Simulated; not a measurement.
# LaNiC2 under changes of volume

One of the cells (13.876 Å³/atom); the others are scaled copies at fixed shape and fractional positions:

```
La Ni C
1.0
     3.99680    0.00000    0.00000
     0.00000    2.26940    3.05973
     0.00000   -2.26940    3.05973
La Ni C
1 1 2
Direct
  0.00000 0.00054 0.00054
  0.50000 0.61158 0.61158
  0.50000 0.15180 0.45108
  0.50000 0.45108 0.15180
```

The cell is a database's computed one.

- Program: an electronic-structure code
- Functional: PBEsol
- Potentials or basis: all-electron LAPW, scalar-relativistic
- Basis error allowed: 0.001 eV/atom
- k mesh: 7 × 7 × 7
- Occupations: fermi-dirac, width 0.05 eV
- Spin: collinear spin, ferromagnetic start
- Starting moments: [0.0, 1.0, 0.0, 0.0] μB

```tsv
volume (Å³/atom)	energy over the lowest point (meV/atom)	pressure (GPa)	largest force (eV/Å)
13.044	?	?	?
13.321	2.18	3.1	0.926
13.599	0.00	-0.5	0.574
13.876	3.69	-3.7	0.243
14.154	12.66	-6.6	0.072
14.431	26.38	-9.2	0.364
14.709	44.36	-11.5	0.641
```

**Question.** What does the run at 13.044 Å³/atom give?

**Answer.** Energy over the lowest point 10.92 meV/atom; pressure 7.1 GPa; largest force 1.300 eV/Å.

Worked out: A Birch-Murnaghan fit of order 3 (a polynomial in V^(-2/3)) to the other rows has its minimum at 13.56 Å³/atom with B0 = V·E''(V) = 168 GPa and B' = 4.3 at fixed shape and positions, which overstates the stiffness. It gives 10.90 meV/atom at 13.044 Å³/atom, against the run's 10.92, and -dE/dV = 7.1 GPa, against 7.1.

Energies are extrapolated to zero smearing.

Caveats: the starting moments weren't kept; forces of over 1 eV/Å show positions far from the minimum, so gaps and moduli don't describe the material at rest (some runs).

The runs don't all hold the same shells in valence.

Timing: 7 timed runs behind this (PBEsol single point; inputs of 4 atoms) took 2.2 to 2.5 min of wall time each (median 2.4 min), on 4 threads of Arm Neoverse V1. Launch command: `dft run input.yaml --threads 4 --pin off --max-ram 12288MiB --backend cpu --events-out ev --progress --plain --runs-dir out`. The hosts were shared with other jobs. The program was a development build.
